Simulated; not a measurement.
# Li3Hg: response to strain

Li3Hg is deformed so: equal xx and yy strain of -2 %. What stress and forces result, by LAPW, PAW and all-electron datasets made for the crystal?

Computed with an electronic-structure code (DFT LDA, scalar-relativistic, unless a step's input says otherwise).

**1. Starting point**

It takes space group Fm-3m (No. 225, cubic). The conventional cell has a = 6.561 Å, b = 6.561 Å, c = 6.561 Å, α = 90.00°, β = 90.00°, γ = 90.00°. Li (site symmetry -43m) has 4 Li at 2.84 Å and 4 Hg at 2.84 Å in its first shell of neighbours. Li (site symmetry m-3m) is surrounded by 8 Li at 2.84 Å. Hg (site symmetry m-3m) is surrounded by 8 Li at 2.84 Å.

Structure file:

```
Li Hg
1.0
     0.00000    3.28050    3.28050
     3.28050    0.00000    3.28050
     3.28050    3.28050    0.00000
Li Hg
3 1
Direct
  0.25000 0.25000 0.25000
  0.75000 0.75000 0.75000
  0.50000 0.50000 0.50000
  0.00000 0.00000 0.00000
```

Atoms are numbered in the order of the input: Li1, Li2, Li3, Hg4.

**2. The deformed structure**

Space group Fm-3m before, I4/mmm after.

**3. Full-potential LAPW**

File input.yaml:

```yaml
crystal:
  lattice:
    - [0.0, 3.21489, 3.2805]
    - [3.21489, 0.0, 3.2805]
    - [3.21489, 3.21489, 0.0]
  atoms:
    - { symbol: Li, position: [0.25, 0.25, 0.25] }
    - { symbol: Li, position: [0.75, 0.75, 0.75] }
    - { symbol: Li, position: [0.5, 0.5, 0.5] }
    - { symbol: Hg, position: [0.0, 0.0, 0.0] }
kpoints:
  mp_grid: { grid: [10, 10, 10] }
  band_path:
    path:
      - [0.0, 0.0, 0.0]
      - [0.0, 0.5, 0.5]
      - [0.25, 0.75, 0.5]
      - [0.0, 0.5, 0.0]
      - [0.0, 0.0, 0.0]
      - [0.5, 0.5, 0.0]
      - [0.37005, 0.62995, 0.0]
      - [-0.37005, 0.37005, 0.0]
      - [0.0, 0.0, 0.0]
    npoints: 5
scf:
  occupations: { method: fermi_dirac, width: 0.08 }
hamiltonian:
  xc: lda
  pseudopotentials: { kind: all_electron, lapw: { basis_error: 0.0005 } }
output:
  forces: true
  stress: true
  eigenvalues: true
```

Command:

```bash
$ dft run input.yaml --threads 1 --pin off --max-ram 4096MiB --backend cpu --events-out ev --progress --plain --runs-dir out
```

Log, cut to the lines that bear on the results:

```text
LAPW: plane waves up to 6.951 Å⁻¹, error target 5.0e-4 eV per atom; small_component_spin mean_spin; Li in spheres of 1.112 Å, 3 of its electrons in bands, Dirac shells []; Hg in spheres of 1.691 Å, 34 of its electrons in bands, Dirac shells []
[...]
Pseudopotentials: kind: all_electron
Pseudopotential: Li, LAPW, valence charge 3, Koelling and Harmon's equation, gaussian nucleus
Pseudopotential: Hg, LAPW, valence charge 34, Koelling and Harmon's equation, gaussian nucleus
Functional definition: SPW92
[...]
Crystal: 4 atoms, lattice volume = 67.811 Å³
Basis set: ecut = 184.07992566051385 eV, 371 PW (Γ), exchange–correlation at level 2
Bands: 26, of which v1, the nominal top of the filled ones, is band 22 counted from 1 (21 counted from 0)
Symmetry: 16 space group operations
Space group: I4/mmm (ITA 139), of the structure as read, at distance tolerance 4.1e-5 Å
k-points: 102 of 1000
[...]
SCF iter   1: F=—  HF=-534145.925158 eV  |F-HF|=—  |Δ(HF+E_count)|=         —  Δρ=1.31e-2  dr2=2.14e-1  ethr=4.98e-4  ⟨swp⟩=2.3  Hψ=17301  notcnv=0
[...]
SCF iter   9: F=-534145.323032 eV  HF=-534145.323032 eV  |F-HF|=1.93e-8  |Δ(HF+E_count)|=   3.44e-7  Δρ=3.85e-6  dr2=2.19e-8  ethr=3.92e-10  ⟨swp⟩=2.6  Hψ=7674  notcnv=0
[...]
NSCF: frozen V_eff on 41 k-points
SCF converged after 9 iterations
Free energy (F): -534145.323032 eV
[...]
E sigma→0 (E₀):  -534145.305498 eV
Entropy (-TS):   -0.035068 eV (-8.767 meV/atom)
Fermi energy:    7.389213 eV
[...]
--- Forces (eV/Å), atoms counted from 1 ---
  atom   1  Li    -0.00000000     0.00000000     0.00000000
  atom   2  Li    -0.00000000     0.00000000     0.00000000
  atom   3  Li     0.00000000     0.00000000     0.00000000
  atom   4  Hg     0.00000000    -0.00000000     0.00000000
[...]
--- Stress (GPa, compression-positive) ---
       -2.039516       0.000000       0.000000
        0.000000      -2.039516       0.000000
        0.000000       0.000000      -2.105801
  P = ⅓ Tr σ = -2.0616 GPa (-20.616 kbar)
--- Band table (eV; the first three rows and the last of 102) ---
  k-point 0: bands = ["-108.0432", "-86.1252", "-86.1238", "-86.1234", "-86.1234", "-86.1224", "-86.1224", "-86.1219", "-56.3189", "-56.3189", "-56.3179", "-38.0925", "-37.6829", "-37.6727", "0.1535", "0.1603", "0.1603", "0.3353", "0.3396", "0.8268", "10.5746", "10.5746", "10.6635", [...]
[...]
```

Wall time 34 s (1 thread of Arm Neoverse V2, shared host); peak memory 0.49 GiB.

In short: pressure -2.06 GPa; no gap.

**4. Frozen-core PAW**

File input.yaml:

```yaml
crystal:
  lattice:
    - [0.0, 3.21489, 3.2805]
    - [3.21489, 0.0, 3.2805]
    - [3.21489, 3.21489, 0.0]
  atoms:
    - { symbol: Li, position: [0.25, 0.25, 0.25] }
    - { symbol: Li, position: [0.75, 0.75, 0.75] }
    - { symbol: Li, position: [0.5, 0.5, 0.5] }
    - { symbol: Hg, position: [0.0, 0.0, 0.0] }
kpoints:
  mp_grid: { grid: [10, 10, 10] }
scf:
  occupations: { method: fermi_dirac, width: 0.08 }
hamiltonian:
  xc: lda
  pseudopotentials: { kind: paw }
output:
  forces: true
  stress: true
  eigenvalues: true
  efg: { contact_densities: true }
```

Command:

```bash
$ dft run input.yaml --threads 1 --pin off --max-ram 4096MiB --backend cpu --events-out ev --progress --plain --runs-dir out
```

Log, cut to the lines that bear on the results:

```text
Hg: output.efg is read without spin–orbit coupling, which moves field gradients at and beside such atoms by some per cent and up to a factor of two; PAW files take it under magnetization.noncollinear and magnetization.spin_orbit
[...]
Pseudopotentials: kind: paw
Pseudopotential: Li, paw, valence charge 3, recommended cutoff 420 eV (normal)
Pseudopotential: Hg, paw, valence charge 20, recommended cutoff 420 eV (normal)
[... 1 set-up line as earlier in the session ...]
[...]
Crystal: 4 atoms, lattice volume = 67.811 Å³
Basis set: ecut = 420 eV, 1355 PW (Γ)
Bands: 19, of which v1, the nominal top of the filled ones, is band 15 counted from 1 (14 counted from 0)
[... 2 set-up lines as earlier in the session ...]
k-points: 102 of 1000
[...]
  P = ⅓ Tr σ = -2.0756 GPa (-20.756 kbar)
--- PAW observables at the nuclei: V_zz in 10²¹ V/m², potentials from the cell's mean, atoms counted from 1 ---
  atom   1  Li V_zz =    -0.002895   η = 0.0000   by run symmetry: allowed
            electrostatic potential = -167.215237 V   contact ρ = 91.593945 e/Å³
  atom   2  Li V_zz =    -0.002895   η = 0.0000   by run symmetry: allowed
            electrostatic potential = -167.215237 V   contact ρ = 91.593945 e/Å³
  atom   3  Li V_zz =    +0.007294   η = 0.0000   by run symmetry: allowed
            electrostatic potential = -166.750640 V   contact ρ = 91.558017 e/Å³
  atom   4  Hg V_zz =    -0.377313   η = 0.0000   by run symmetry: allowed
            electrostatic potential = -16785.049168 V   contact ρ = 14075694.787931 e/Å³
--- Band table (eV; the first three rows and the last of 102) ---
  k-point 0: bands = ["-109.0698", "-57.3275", "-57.3275", "-57.3265", "-39.0528", "-38.6456", "-38.6354", "-0.8392", "-0.8324", "-0.8324", "-0.6573", "-0.6531", "-0.1654", "9.5820", "9.5820", "9.6710", "11.0753", "11.0753", "11.1824"]
[...]
```

It took 7.3 s on 1 thread of Arm Neoverse V2, shared host; peak memory 0.43 GiB.

In short: pressure -2.08 GPa; no gap; Vzz Li1 0 (by symmetry or below 0.004), Li3 0.01 (η = 0.00), Hg4 -0.38 (η = 0.00) (10²¹ V/m²).

**5. Datasets made for this crystal**

input.yaml: that of step 4 with these lines changed.

```diff
@@ -16,3 +16,3 @@
   xc: lda
-  pseudopotentials: { kind: paw }
+  pseudopotentials: { kind: all_electron, datasets: crystal }
 output:
```

Command:

```bash
$ dft run input.yaml --threads 1 --pin off --max-ram 4096MiB --backend cpu --events-out ev --progress --plain --runs-dir out
```

Log, cut to the lines that bear on the results:

```text
[...]
Hg: output.efg is read without spin–orbit coupling, which moves field gradients at and beside such atoms by some per cent and up to a factor of two; PAW files take it under magnetization.noncollinear and magnetization.spin_orbit
[...]
[... 1 set-up line as earlier in the session ...]
Pseudopotential: Li, paw, valence charge 1, recommended cutoff 260 eV (normal), Koelling and Harmon's equation, gaussian nucleus
Pseudopotential: Hg, paw, valence charge 12, recommended cutoff 260 eV (normal), Koelling and Harmon's equation, gaussian nucleus
[... 1 set-up line as earlier in the session ...]
[...]
Crystal: 4 atoms, lattice volume = 67.811 Å³
Basis set: ecut = 260 eV, 625 PW (Γ)
Bands: 12, of which v1, the nominal top of the filled ones, is band 8 counted from 1 (7 counted from 0)
[... 2 set-up lines as earlier in the session ...]
[...]
        0.000000      -2.041569       0.000000
        0.000000       0.000000      -2.107784
  P = ⅓ Tr σ = -2.0636 GPa (-20.636 kbar)
--- PAW observables at the nuclei: V_zz in 10²¹ V/m², potentials from the cell's mean, atoms counted from 1 ---
  atom   1  Li V_zz =    -0.002593   η = 0.0000   by run symmetry: allowed
            electrostatic potential = -166.863545 V   contact ρ = 91.600790 e/Å³
  atom   2  Li V_zz =    -0.002593   η = 0.0000   by run symmetry: allowed
            electrostatic potential = -166.863545 V   contact ρ = 91.600790 e/Å³
  atom   3  Li V_zz =    +0.006325   η = 0.0000   by run symmetry: allowed
            electrostatic potential = -166.396695 V   contact ρ = 91.564385 e/Å³
  atom   4  Hg V_zz =    -0.377929   η = 0.0000   by run symmetry: allowed
            electrostatic potential = -16778.344358 V   contact ρ = 14066457.540005 e/Å³
--- Band table (eV; the first three rows and the last of 102) ---
  k-point 0: bands = ["0.1533", "0.1601", "0.1601", "0.3351", "0.3394", "0.8267", "10.5746", "10.5746", "10.6635", "12.0704"]
[...]
```

Wall time 9.8 s (1 thread of Arm Neoverse V2, shared host); peak memory 0.5 GiB.

This run gives: pressure -2.06 GPa; no gap; Vzz Li1 0 (by symmetry or below 0.004), Li3 0.01 (η = 0.00), Hg4 -0.38 (η = 0.00) (10²¹ V/m²).

**6. Stress and forces compared**

Stress (GPa, compression positive):

```tsv
method	xx	yy	zz	yz	xz	xy
LAPW	-2.04	-2.04	-2.11	0.00	0.00	0.00
PAW	-2.05	-2.05	-2.12	0.00	0.00	0.00
crystal datasets	-2.04	-2.04	-2.11	0.00	0.00	0.00
```

| method | pressure (GPa) | Vzz Li3 (10²¹ V/m²) | Vzz Hg4 (10²¹ V/m²) | SCF cycles, by the record's count |
| --- | --- | --- | --- | --- |
| LAPW | -2.06 | – | – | 9 |
| PAW | -2.08 | 0.01 | -0.38 | 6 |
| crystal datasets | -2.06 | 0.01 | -0.38 | 8 |

**7. Summary of results**

| quantity | value |
| --- | --- |
| pressure | LAPW -2.06, PAW -2.08, crystal datasets -2.06 GPa |
| largest shear or deviatoric stress (LAPW) | 0.04 GPa |

**Reading.** The largest part of the stress beyond the pressure is 0.04 GPa in size, in the zz component; the atoms are carried along and not relaxed. No run of the undeformed cell stands beside it, so pressure and stress hold what the given cell had before the change, as far as its symmetry allows. PAW: stress within 0.02 GPa of LAPW. Crystal datasets: stress within 0.01 GPa of LAPW. Spin-orbit coupling is left out, though the cell holds Hg; in elements this heavy it can shift bands and gaps by tenths of an eV.
